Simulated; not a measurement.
# BN (Fmm2): charge-density difference against the sublattices from a Python script

Aim: a charge-density difference against the sublattices, for BN (Fmm2), run from a script.

All numbers are computed with the Python package of the program. Level of theory: DFT PBEsol, plane waves, PAW.

## (1) The structure

The structure is orthorhombic, space group Fmm2 (No. 42). The conventional cell has a = 2.503 Å, b = 6.991 Å, c = 4.332 Å, α = 90.00°, β = 90.00°, γ = 90.00°. Around B (site symmetry mm2) lie 3 N at 1.44 Å. N (site symmetry mm2) is surrounded by 3 B at 1.44 Å.

No structure file is read: the coordinates are typed or built in the script.

## (2) The code

drho_bn.py reads:

```python
import dft as az
import numpy as np

SETTINGS = {
    'occupations': 'fermi_dirac',
    'smearing_width': 0.15,
    'ecut': 460,
    'mesh': (10, 10, 10),
}

VECTORS = np.array([
    [0.0, 3.495316, 2.166091],
    [1.251632, 0.0, 2.166091],
    [1.251632, 3.495316, 0.0],
])
SITES = [
    ('B', (4.9e-05, 4.9e-05, 0.999951)),
    ('N', (2 / 3, 2 / 3, 1 / 3)),
]


def make_crystal(cell):
    crystal = az.Crystal(lattice=az.Lattice.of(cell))
    for symbol, position in SITES:
        crystal = crystal.atom(symbol, position)
    return crystal


def main() -> None:
    def solve(crystal):
        return (
            crystal.calculation()
            .functional(az.Functional.PBESOL)
            .occupations(SETTINGS['occupations'], width=SETTINGS['smearing_width'])
            .basis(SETTINGS['ecut'], grid_basis='typed')
            .kpoints(*SETTINGS['mesh'])
            .density()
            .run(threads=1)
        )


    whole = solve(make_crystal(VECTORS))
    difference = whole.density().channels[0].density_e_per_ang3.copy()
    binding = whole.report['free_energy_ev']
    for element in ['B', 'N']:
        part = az.Crystal(lattice=az.Lattice.of(VECTORS))
        for symbol, position in SITES:
            if symbol == element:
                part = part.atom(symbol, position)
        alone = solve(part)
        difference -= alone.density().channels[0].density_e_per_ang3
        binding -= alone.report['free_energy_ev']
        print(f'{element} sublattice: {alone.report["n_electrons"]:g} electrons, {alone.report["n_iterations"]} iterations')

    voxel = abs(np.linalg.det(VECTORS)) / difference.size
    print(f'energy of the crystal less its unpolarised sublattices: {binding / len(SITES):.4f} eV/atom')
    print(f'net charge of the difference {difference.sum() * voxel:.5f} e, charge moved {0.5 * np.abs(difference).sum() * voxel:.3f} e')
    print(f'extremes {difference.min():.4f} and {difference.max():.4f} e/A^3')
    for (symbol, position) in SITES:
        index = tuple(int(round(p * n)) % n for p, n in zip(position, difference.shape))
        print(f'  change of the pseudo-density at the grid point nearest {symbol}: {difference[index]:+.4f} e/A^3')
    profile = difference.mean(axis=(0, 1))
    print('planar mean along the third vector:', np.round(profile[:: max(len(profile) // 12, 1)], 4))


if __name__ == '__main__':
    main()
```

## (3) What the engine is handed

The package turns the script's settings into the engine's input (first run):

```yaml
crystal:
  lattice:
    - [0.0, 3.495316, 2.166091]
    - [1.251632, 0.0, 2.166091]
    - [1.251632, 3.495316, 0.0]
  atoms:
    - { symbol: B, position: [4.9e-05, 4.9e-05, 0.999951] }
    - { symbol: "N", position: [0.6666666666666666, 0.6666666666666666, 0.3333333333333333] }
basis:
  ecutwfc: 460.0
  fft_grid_basis: typed
kpoints:
  mp_grid:
    grid: [10, 10, 10]
hamiltonian:
  xc: pbesol
scf:
  occupations:
    method: fermi_dirac
    width: 0.15
output:
  write_density: true
```

## (4) Launch

Started as:

```console
$ python drho_bn.py
```

The program printed:

```text
B sublattice: 3 electrons, 6 iterations
N sublattice: 5 electrons, 6 iterations
energy of the crystal less its unpolarised sublattices: -5.8879 eV/atom
net charge of the difference 0.00000 e, charge moved 0.597 e
extremes -0.2419 and 0.6177 e/A^3
  change of the pseudo-density at the grid point nearest B: -0.1446 e/A^3
  change of the pseudo-density at the grid point nearest N: -0.1217 e/A^3
planar mean along the third vector: [-0.0087  0.0251  0.051   0.0514  0.0254 -0.0012 -0.0078 -0.0064 -0.0077
 -0.0133 -0.0237 -0.0339 -0.0362 -0.0223]
```

Wall time 5.3 s (1 thread of Arm Neoverse V2, shared host); peak memory 0.37 GiB.

## (5) Inputs of later runs

The engine's inputs for the other runs:

Run 2, against run 1:

```diff
@@ -8 +7,0 @@
-    - { symbol: "N", position: [0.6666666666666666, 0.6666666666666666, 0.3333333333333333] }
```

Run 3, against run 1:

```diff
@@ -7 +6,0 @@
-    - { symbol: B, position: [4.9e-05, 4.9e-05, 0.999951] }
```

## (6) The engine's runs

One row for each of the 3 runs:

```csv
run,system,space group,energy (eV/atom),volume (Å³/atom),SCF cycles,CPU time (s)
1,BN (2 atoms),Fmm2,-266.8912,9.48,6,2.4
2,B (1 atom),Fmmm,-149.1200,18.95,6,1.1
3,N (1 atom),Fmmm,-372.8867,18.95,6,1.2
```

Energies are free energies F = E - TS of the smeared occupations. Totals carry meaning only in balanced differences at one level of theory.

## (7) What came out

| quantity | value |
| --- | --- |
| charge moved | 0.597 e |
| crystal less its sublattices | -5.8879 eV/atom |
| runs compared | 3 |

What this shows: All 3 runs converged. Notes:
- Grid values close to the nuclei reflect the PAW or pseudopotential construction, not the all-electron fields.
- This cell is a computed structure, which may not be the phase found in nature.
- Charge moved counts every rearrangement, bonding and polarisation too, and is no transfer between atoms; the bare sublattices are artificial references.
